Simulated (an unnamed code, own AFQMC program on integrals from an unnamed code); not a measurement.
**AlGeF (singlet): quantum Monte Carlo beside coupled cluster at scale of all distances = 1.494, cc-pVDZ**

Aim: compute AlGeF (singlet) with auxiliary-field quantum Monte Carlo on the same integrals as coupled cluster, and set the energies side by side.

The runs use the unnamed code, Gaussian basis, and an in-house AFQMC program on its integrals; all values are calculated; cc-pVDZ, frozen cores.

Plan: PBE (unrestricted); r2SCAN (unrestricted); PBE0 (unrestricted); B3LYP (unrestricted); wB97M-V (unrestricted); B2PLYP (unrestricted); CCSD(T) on RHF; CCSDT(Q) on RHF; Phaseless AFQMC, CISD trial on RHF; UHF; CCSD(T) on UHF; Phaseless AFQMC, CISD trial on UHF.

2 further runs of the same task are left out: 2 that didn't finish.

### Step 1. The geometry

The geometry derives from a PBE0/def2-TZVP stationary point (not a proven minimum). All distances are scaled together. No spin-orbit coupling is included. The filled d shell of Ge may be among the frozen orbitals whatever the setting's name suggests; the logs give the count.

3 atoms, charge 0, spin multiplicity 1.

Atoms are counted from 1 here; the program's logs count them from 0.

No contacts short enough for the rule that draws bonds.

### Step 2. PBE (unrestricted)

in.yaml reads:

```yaml
crystal:
  periodic: [false, false, false]
  atoms:
    - {symbol: Al, position_ang: [0.000000, 0.000000, 0.385153]}
    - {symbol: Ge, position_ang: [0.000000, 0.000000, -3.233763]}
    - {symbol: F, position_ang: [0.000000, 0.000000, 2.848610]}
basis:
  gaussian: {orbitals: cc-pVDZ}
magnetization: {spin_polarized: true, initial_magnetization: 0}
hamiltonian: {xc: {name: PBE}}
output: {orbitals: {seedname: orbitals}}
```

Run with:

```sh
$ dft run in.yaml --threads 1 --pin off --events-out ev --progress --plain --max-ram 1382MiB
```

Output:

```text
Functional definition: PBE
  name "PBE"
  cite "Perdew, Burke & Ernzerhof, Phys. Rev. Lett. 77, 3865 (1996) doi:10.1103/PhysRevLett.77.3865"
  parent pbe
  parameter kappa = 0.804
  parameter beta = 0.06672455060314922
  exchange = pbe_x(kappa = kappa, mu = beta*pi^2/3)
  correlation = pbe_c(beta = beta)
640 factors; integrals over basis functions are off by at most 9.3e-4 eV
mean field evaluation 1: about -65806.9541 eV, gradient 3.4e1 eV
mean field evaluation 2: about -65451.1288 eV, gradient 1.2e2 eV
mean field evaluation 4: about -65795.2165 eV, gradient 3.7e1 eV
mean field evaluation 8: about -65812.0523 eV, gradient 7.2e-1 eV
mean field evaluation 16: about -65812.2669 eV, gradient 6.8e-1 eV
mean field evaluation 32: about -65813.1311 eV, gradient 1.8e-5 eV
mean field evaluation 64: about -65813.1311 eV, gradient 4.4e-3 eV
mean field evaluation 96: about -65812.8513 eV, gradient 3.8e0 eV
mean field evaluation 128: about -65811.6285 eV, gradient 6.7e0 eV
mean field evaluation 160: about -65813.1145 eV, gradient 3.4e-1 eV
mean field evaluation 192: about -65811.9913 eV, gradient 7.3e0 eV
mean field evaluation 224: about -65810.3342 eV, gradient 6.5e0 eV
mean field evaluation 256: about -65813.1311 eV, gradient 1.4e-6 eV
mean field -65813.13107399 eV, -2418.5879572267 hartree, gradient 1.4e-6 eV, S^2 1.004792; 13 other end points of the search recorded, 0 dependent functions left out
reference -65813.13110903 eV, -2418.5879585143 hartree; 27, 27 occupied and 32, 32 virtual orbitals, 640 factors
Total energy: -65813.13110903 eV, -2418.5879585143 hartree
```

It took 32 s on 1 thread of Arm Neoverse V1, shared host.

From the report: ⟨S²⟩ of the determinant 1.005 (pure singlet: 0.00). The determinant is far from a pure spin state, so its energy mixes those of several spin states (harmless only where they are near-degenerate, as at dissociation).

### Step 3. r2SCAN (unrestricted)

in.yaml: that of step 2 with these lines changed.

```diff
@@ -9,3 +9,2 @@
 magnetization: {spin_polarized: true, initial_magnetization: 0}
-hamiltonian: {xc: {name: PBE}}
-output: {orbitals: {seedname: orbitals}}
+hamiltonian: {xc: {name: r2SCAN}}
```

The command is unchanged.

Output, cut to the lines that bear on the results:

```text
Functional definition: r2SCAN
  name "r2SCAN"
  cite "Furness, Kaplan, Ning, Perdew & Sun, J. Phys. Chem. Lett. 11, 8208 (2020) doi:10.1021/acs.jpclett.0c02405"
  cite "Furness, Kaplan, Ning, Perdew & Sun, J. Phys. Chem. Lett. 11, 9248 (2020) doi:10.1021/acs.jpclett.0c03077"
  parent r2scan
[...]
640 factors; integrals over basis functions are off by at most 9.3e-4 eV
[...]
mean field -65825.40670905 eV, -2419.0390784944 hartree, gradient 1.3e-6 eV, S^2 1.011024; 13 other end points of the search recorded, 0 dependent functions left out
reference -65825.40672318 eV, -2419.0390790138 hartree; 27, 27 occupied and 32, 32 virtual orbitals, 640 factors
Total energy: -65825.40672318 eV, -2419.0390790138 hartree
```

Run time: 80 s. Hardware: 1 thread of Arm Neoverse V1, shared host.

From the report: ⟨S²⟩ of the determinant 1.011 (pure singlet: 0.00). The determinant is far from a pure spin state, so its energy mixes those of several spin states (harmless only where they are near-degenerate, as at dissociation).

### Step 4. PBE0 (unrestricted)

in.yaml: that of step 3 with these lines changed.

```diff
@@ -9,2 +9,3 @@
 magnetization: {spin_polarized: true, initial_magnetization: 0}
-hamiltonian: {xc: {name: r2SCAN}}
+hamiltonian: {xc: {name: PBE0}}
+output: {orbitals: {seedname: orbitals}}
```

Launched as before.

Output, cut to the lines that bear on the results:

```text
Functional definition: PBE0
  name "PBE0"
  cite "Adamo & Barone, J. Chem. Phys. 110, 6158 (1999) doi:10.1063/1.478522"
  cite "Perdew, Burke & Ernzerhof, Phys. Rev. Lett. 77, 3865 (1996) doi:10.1103/PhysRevLett.77.3865"
  parent pbe
[...]
640 factors; integrals over basis functions are off by at most 9.3e-4 eV
[...]
mean field -65814.82243142 eV, -2418.6501134656 hartree, gradient 4.8e-6 eV, S^2 1.007480; 10 other end points of the search recorded, 0 dependent functions left out
reference -65814.82245804 eV, -2418.6501144442 hartree; 27, 27 occupied and 32, 32 virtual orbitals, 640 factors
Total energy: -65814.82245804 eV, -2418.6501144442 hartree
```

Run time: 29 s. Hardware: 1 thread of Arm Neoverse V1, shared host.

From the report: ⟨S²⟩ of the determinant 1.007 (pure singlet: 0.00). The determinant is far from a pure spin state, so its energy mixes those of several spin states (harmless only where they are near-degenerate, as at dissociation).

### Step 5. B3LYP (unrestricted)

in.yaml: that of step 4 with these lines changed.

```diff
@@ -9,3 +9,2 @@
 magnetization: {spin_polarized: true, initial_magnetization: 0}
-hamiltonian: {xc: {name: PBE0}}
-output: {orbitals: {seedname: orbitals}}
+hamiltonian: {xc: {name: B3LYP}}
```

Same command.

Output, cut to the lines that bear on the results:

```text
Functional definition: B3LYP
  name "B3LYP"
  cite "Stephens, Devlin, Chabalowski & Frisch, J. Phys. Chem. 98, 11623 (1994) doi:10.1021/j100096a001"
  cite "Becke, Phys. Rev. A 38, 3098 (1988) doi:10.1103/PhysRevA.38.3098"
  cite "Lee, Yang & Parr, Phys. Rev. B 37, 785 (1988) doi:10.1103/PhysRevB.37.785"
  cite "Vosko, Wilk & Nusair, Can. J. Phys. 58, 1200 (1980) doi:10.1139/p80-159"
[...]
640 factors; integrals over basis functions are off by at most 9.3e-4 eV
[...]
mean field -65829.69445932 eV, -2419.1966504104 hartree, gradient 7.3e-6 eV, S^2 1.004940; 12 other end points of the search recorded, 0 dependent functions left out
reference -65829.69467451 eV, -2419.1966583185 hartree; 27, 27 occupied and 32, 32 virtual orbitals, 640 factors
Total energy: -65829.69467451 eV, -2419.1966583185 hartree
```

It took 33 s on 1 thread of Arm Neoverse V1, shared host.

From the report: ⟨S²⟩ of the determinant 1.005 (pure singlet: 0.00). The determinant is far from a pure spin state, so its energy mixes those of several spin states (harmless only where they are near-degenerate, as at dissociation).

### Step 6. wB97M-V (unrestricted)

in.yaml: that of step 5 with these lines changed.

```diff
@@ -9,2 +9,3 @@
 magnetization: {spin_polarized: true, initial_magnetization: 0}
-hamiltonian: {xc: {name: B3LYP}}
+hamiltonian: {xc: {name: wB97M-V}}
+output: {orbitals: {seedname: orbitals}}
```

The command is unchanged.

Output, cut to the lines that bear on the results:

```text
Functional definition: wB97M-V
  name "wB97M-V"
  cite "Mardirossian & Head-Gordon, J. Chem. Phys. 144, 214110 (2016) doi:10.1063/1.4952647"
  cite "Becke, J. Chem. Phys. 107, 8554 (1997) doi:10.1063/1.475007"
  cite "Vydrov & Van Voorhis, J. Chem. Phys. 133, 244103 (2010) doi:10.1063/1.3521275"
  # Of w^i u^j: cxij and so on, Table III.
[...]
  gx(w, u) = 1 - cx + cx01*u + cx10*w
  gss(w, u) = css00 + css04*u^4 + css10*w + css20*w^2 + css43*w^4*u^3
  gos(w, u) = cos00 + cos10*w + (cos20 + cos21*u)*w^2 + (cos60 + cos61*u)*w^6
[...]
      + integral(e_c_pw_mod_opposite_spin*gos(b97_w_opposite, b97_u_opposite)) + vv10(b, c)
640 factors; integrals over basis functions are off by at most 9.3e-4 eV
169 factors; integrals over basis functions are off by at most 1.3e-5 eV
[...]
mean field -65823.77443425 eV, -2418.9790935019 hartree, gradient 3.7e-6 eV, S^2 1.004932; 7 other end points of the search recorded, 0 dependent functions left out
reference -65823.77447414 eV, -2418.9790949677 hartree; 27, 27 occupied and 32, 32 virtual orbitals, 640 factors
Total energy: -65823.77447414 eV, -2418.9790949677 hartree
```

It took 2.1 min on 1 thread of Arm Neoverse V1, shared host; peak memory 0.3 GiB.

From the report: ⟨S²⟩ of the determinant 1.005 (pure singlet: 0.00). The determinant is far from a pure spin state, so its energy mixes those of several spin states (harmless only where they are near-degenerate, as at dissociation).

### Step 7. B2PLYP (unrestricted)

in.yaml: that of step 6 with these lines changed.

```diff
@@ -9,3 +9,3 @@
 magnetization: {spin_polarized: true, initial_magnetization: 0}
-hamiltonian: {xc: {name: wB97M-V}}
-output: {orbitals: {seedname: orbitals}}
+hamiltonian: {xc: {name: B2PLYP}}
+correlation: {electrons: outside_noble_gas}
```

Launched as before.

Output, cut to the lines that bear on the results:

```text
Functional definition: B2PLYP
  name "B2PLYP"
  cite "Grimme, J. Chem. Phys. 124, 034108 (2006) doi:10.1063/1.2148954"
  cite "Becke, Phys. Rev. A 38, 3098 (1988) doi:10.1103/PhysRevA.38.3098"
  cite "Lee, Yang & Parr, Phys. Rev. B 37, 785 (1988) doi:10.1103/PhysRevB.37.785"
[...]
640 factors; integrals over basis functions are off by at most 9.3e-4 eV
[...]
mean field -65808.72970920 eV, -2418.4262100538 hartree, gradient 1.7e-6 eV, S^2 1.010181; 11 other end points of the search recorded, 0 dependent functions left out
20 core orbitals not correlated: weight in the atoms' cores, before any rotation towards them, 1.000 or more for the frozen orbitals, at most 0.000 for the correlated occupied ones
reference -65808.72984563 eV, -2418.4262150675 hartree; 7, 7 occupied and 32, 32 virtual orbitals, 640 factors
second order -9.75025746 eV of doubles, -0.00000000 eV of singles
Total energy: -65811.36241514 eV, -2418.5229602128 hartree
```

Wall time 35 s (1 thread of Arm Neoverse V1, shared host).

From the report: ⟨S²⟩ of the determinant 1.010 (pure singlet: 0.00). The determinant is far from a pure spin state, so its energy mixes those of several spin states (harmless only where they are near-degenerate, as at dissociation).

### Step 8. CCSD(T) on RHF

in.yaml: that of step 7 with these lines changed.

```diff
@@ -8,4 +8,3 @@
   gaussian: {orbitals: cc-pVDZ}
-magnetization: {spin_polarized: true, initial_magnetization: 0}
-hamiltonian: {xc: {name: B2PLYP}}
-correlation: {electrons: outside_noble_gas}
+magnetization: {spin_polarized: false}
+correlation: {method: ccsd_t, electrons: outside_noble_gas, hamiltonian_folder: ham}
```

The command is unchanged.

Output, cut to the lines that bear on the results:

```text
Functional definition: HF
  name "HF"
  cite "Fock, Z. Phys. 61, 126 (1930) doi:10.1007/BF01340294"
  parent pbe
[...]
640 factors; integrals over basis functions are off by at most 9.3e-4 eV
[...]
mean field -65757.79714876 eV, -2416.5544729812 hartree, gradient 3.0e-6 eV, S^2 0.000000; 15 other end points of the search recorded, 0 dependent functions left out; unrestricted orbitals would lower it
[...]
determinant -65757.79714876 eV, -2416.5544729812 hartree, with singles and doubles -65766.71195664 eV, -2416.8820861281 hartree
determinant -65757.63139501 eV, -2416.5483816432 hartree, with singles and doubles -65766.55491863 eV, -2416.8763150875 hartree
determinant -65747.90132698 eV, -2416.1908082385 hartree, with singles and doubles -65757.76389354 eV, -2416.5532508744 hartree
determinant -65747.24507377 eV, -2416.1666913778 hartree, with singles and doubles -65759.06649123 eV, -2416.6011204565 hartree
determinant -65757.79714876 eV, -2416.5544729812 hartree, with singles and doubles -65766.78764100 eV, -2416.8848674769 hartree
determinant -65757.63139501 eV, -2416.5483816432 hartree, with singles and doubles -65766.64477632 eV, -2416.8796172970 hartree
[...]
unrestricted determinant -65759.04921302 eV, -2416.6004854942 hartree, S^2 1.0233
20 core orbitals not correlated: weight in the atoms' cores, before any rotation towards them, 1.000 or more for the frozen orbitals, at most 0.000 for the correlated occupied ones
reference -65757.79714876 eV, -2416.5544729812 hartree; 7, 7 occupied and 32, 32 virtual orbitals, 640 factors
second order -7.96526228 eV of doubles, -0.00000000 eV of singles
cycle   1  -8.99049666 eV  change   -4.4e-6 eV  update   7.0e-6
perturbative correction -0.26942071 eV, -0.0099010286 hartree
Total energy: -65767.05706614 eV, -2416.8947686681 hartree
```

It took 12 s on 1 thread of Arm Neoverse V1, shared host.

From the report: correlation -9.2599 eV; T1 0.031; largest double amplitude 0.26.

This run also writes the integrals to the folder ham.

### Step 9. CCSDT(Q) on RHF

in.yaml: that of step 8 with these lines changed.

```diff
@@ -9,2 +9,2 @@
 magnetization: {spin_polarized: false}
-correlation: {method: ccsd_t, electrons: outside_noble_gas, hamiltonian_folder: ham}
+correlation: {method: ccsdt_q, electrons: outside_noble_gas}
```

Same command.

Output, cut to the lines that bear on the results:

```text
Functional definition: HF
  name "HF"
  cite "Fock, Z. Phys. 61, 126 (1930) doi:10.1007/BF01340294"
  parent pbe
[...]
1071 factors; integrals over basis functions are off by at most 2.1e-7 eV
[...]
mean field -65757.79722189 eV, -2416.5544756688 hartree, gradient 1.9e-6 eV, S^2 0.000000; 16 other end points of the search recorded, 0 dependent functions left out; unrestricted orbitals would lower it
[...]
determinant -65757.79722189 eV, -2416.5544756688 hartree, with singles and doubles -65766.71206736 eV, -2416.8820901971 hartree
determinant -65757.63146674 eV, -2416.5483842794 hartree, with singles and doubles -65766.55502123 eV, -2416.8763188580 hartree
determinant -65747.90146083 eV, -2416.1908131572 hartree, with singles and doubles -65757.76389510 eV, -2416.5532509315 hartree
determinant -65747.24520841 eV, -2416.1666963257 hartree, with singles and doubles -65759.06654117 eV, -2416.6011222918 hartree
determinant -65757.79722189 eV, -2416.5544756688 hartree, with singles and doubles -65766.78775096 eV, -2416.8848715179 hartree
determinant -65757.63146674 eV, -2416.5483842794 hartree, with singles and doubles -65766.64487945 eV, -2416.8796210869 hartree
unrestricted determinant -65759.04928831 eV, -2416.6004882609 hartree, S^2 1.0233
20 core orbitals not correlated: weight in the atoms' cores, before any rotation towards them, 1.000 or more for the frozen orbitals, at most 0.000 for the correlated occupied ones
reference -65757.79722189 eV, -2416.5544756688 hartree; 7, 7 occupied and 32, 32 virtual orbitals, 1071 factors
second order -7.96531538 eV of doubles, -0.00000000 eV of singles
cycle   1  -8.27568429 eV  change   -3.1e-1 eV  update   1.6e-1
[...]
cycle  15  -9.36445603 eV  change    2.6e-7 eV  update   6.8e-7
perturbative correction -0.06922068 eV, -0.0025438130 hartree
WARN: these amplitudes may be one of several solutions (largest doubles amplitude 0.70, level shift 0.00 eV)
Total energy: -65767.23089860 eV, -2416.9011568935 hartree
```

It took 61 s on 1 thread of Arm Neoverse V1, shared host; peak memory 0.4 GiB.

From the report: correlation -9.4337 eV; T1 0.034; largest double amplitude 0.70. The report flags that the cluster equations may have other roots.

### Step 10. Phaseless AFQMC, CISD trial on RHF

It reads the integrals that the CCSD(T) run on this determinant wrote.

Run with:

```sh
$ afqmc ham --method phaseless --trial cisd --walkers 60 --populations 1 --least-time 40 --time-step 0.005 --steps-per-block 50 --equilibration-blocks 40 --max-blocks 300 --target-error 0.0009 --factor-cut 1e-05 --seed 3798 --release-times 0.24,0.51,0.99,1.62,2.4 --release-step 0.03 --release-every 4 --taylor-order 6
```

Output:

```text
orbitals 39  electrons 7 7  factors 257 of 640
reference energy -2416.55447298 Eh
CCSD correlation -0.33039517 Eh in 29 cycles, weight of the determinant in the CISD state 0.7222
energy of the start -2416.884868 Eh
 block  time / (1/Eh)  mean weight  energy / Eh
     1     0.250  0.9975  -2416.879177
     2     0.500  1.0017  -2416.879045
     3     0.750  0.9984  -2416.879171
     4     1.000  0.9980  -2416.884582
     5     1.250  1.0005  -2416.885026
     6     1.500  1.0005  -2416.883790
     7     1.750  0.9992  -2416.887598
     8     2.000  1.0004  -2416.886002
     9     2.250  1.0020  -2416.883157
    10     2.500  1.0009  -2416.889943
    17     4.250  0.9989  -2416.913536
    25     6.250  1.0024  -2416.893735
    33     8.250  1.0015  -2416.922564
    41    10.250  1.0029  -2416.890354
    49    12.250  0.9994  -2416.907202
    57    14.250  1.0000  -2416.881183
    65    16.250  1.0051  -2416.878671
    73    18.250  0.9986  -2416.897355
    81    20.250  1.0005  -2416.915055
    89    22.250  0.9994  -2416.904214
    97    24.250  1.0001  -2416.875410
   105    26.250  1.0031  -2416.877473
   113    28.250  1.0019  -2416.875759
   121    30.250  0.9978  -2416.926795
   129    32.250  0.9973  -2416.871252
   137    34.250  0.9999  -2416.928077
   145    36.250  0.9988  -2416.921631
   153    38.250  1.0006  -2416.906027
   161    40.250  0.9987  -2416.889977
   169    42.250  0.9977  -2416.906539
   177    44.250  1.0040  -2416.906993
   185    46.250  0.9985  -2416.912697
   193    48.250  0.9982  -2416.898651
   201    50.250  1.0013  -2416.870992
   209    52.250  0.9993  -2416.904333
   217    54.250  1.0041  -2416.879027
   225    56.250  1.0007  -2416.946375
   233    58.250  0.9952  -2416.918893
   241    60.250  1.0023  -2416.893935
   249    62.250  0.9991  -2416.916494
   257    64.250  0.9986  -2416.889966
   265    66.250  0.9975  -2416.921561
   273    68.250  1.0013  -2416.845469
   281    70.250  1.0010  -2416.932700
   289    72.250  1.0002  -2416.880550
   297    74.250  0.9981  -2416.900837
   305    76.250  0.9959  -2416.880003
   313    78.250  1.0013  -2416.897107
   321    80.250  0.9995  -2416.892559
   329    82.250  0.9996  -2416.894929
   337    84.250  1.0005  -2416.880768
blocks merged  error / Eh  count
     1  0.001232  300
     2  0.001484  150
     4  0.001697  75
     8  0.001881  37
    16  0.001812  18
    32  0.001949  9
released: time / (1/Eh)  energy / Eh  error  mean overlap
  0.24  -2416.898119  0.002646  0.9928
  0.51  -2416.901219  0.005415  0.9925
  0.99  -2416.903594  0.005058  0.9759
  1.62  -2416.875670  0.015298  1.0049
  2.40  -2416.834676  0.032965  1.0262
energy -2416.899111 +/- 0.001881 Eh
```

Energy -65767.1752 ± 0.0512 eV. Caveats: constraint bias not in the error; error above the target.

### Step 11. UHF

in.yaml: that of step 9 with these lines changed.

```diff
@@ -8,3 +8,4 @@
   gaussian: {orbitals: cc-pVDZ}
-magnetization: {spin_polarized: false}
-correlation: {method: ccsdt_q, electrons: outside_noble_gas}
+magnetization: {spin_polarized: true, initial_magnetization: 0}
+hamiltonian: {xc: hf}
+output: {orbitals: {seedname: orbitals}}
```

Run with:

```sh
$ dft run in.yaml --threads 1 --pin off --events-out ev --progress --plain --max-ram 1382MiB
```

Output, cut to the lines that bear on the results:

```text
Functional definition: HF
  name "HF"
  cite "Fock, Z. Phys. 61, 126 (1930) doi:10.1007/BF01340294"
  parent pbe
[...]
640 factors; integrals over basis functions are off by at most 9.3e-4 eV
[...]
mean field -65759.04921306 eV, -2416.6004854957 hartree, gradient 2.7e-6 eV, S^2 1.023326; 13 other end points of the search recorded, 0 dependent functions left out
reference -65759.04921306 eV, -2416.6004854957 hartree; 27, 27 occupied and 32, 32 virtual orbitals, 640 factors
Total energy: -65759.04921306 eV, -2416.6004854957 hartree
```

It took 17 s on 1 thread of Arm Neoverse V1, shared host.

From the report: ⟨S²⟩ of the determinant 1.023 (pure singlet: 0.00). The determinant is far from a pure spin state, so its energy mixes those of several spin states (harmless only where they are near-degenerate, as at dissociation).

(Continued in part 2 of 2.)
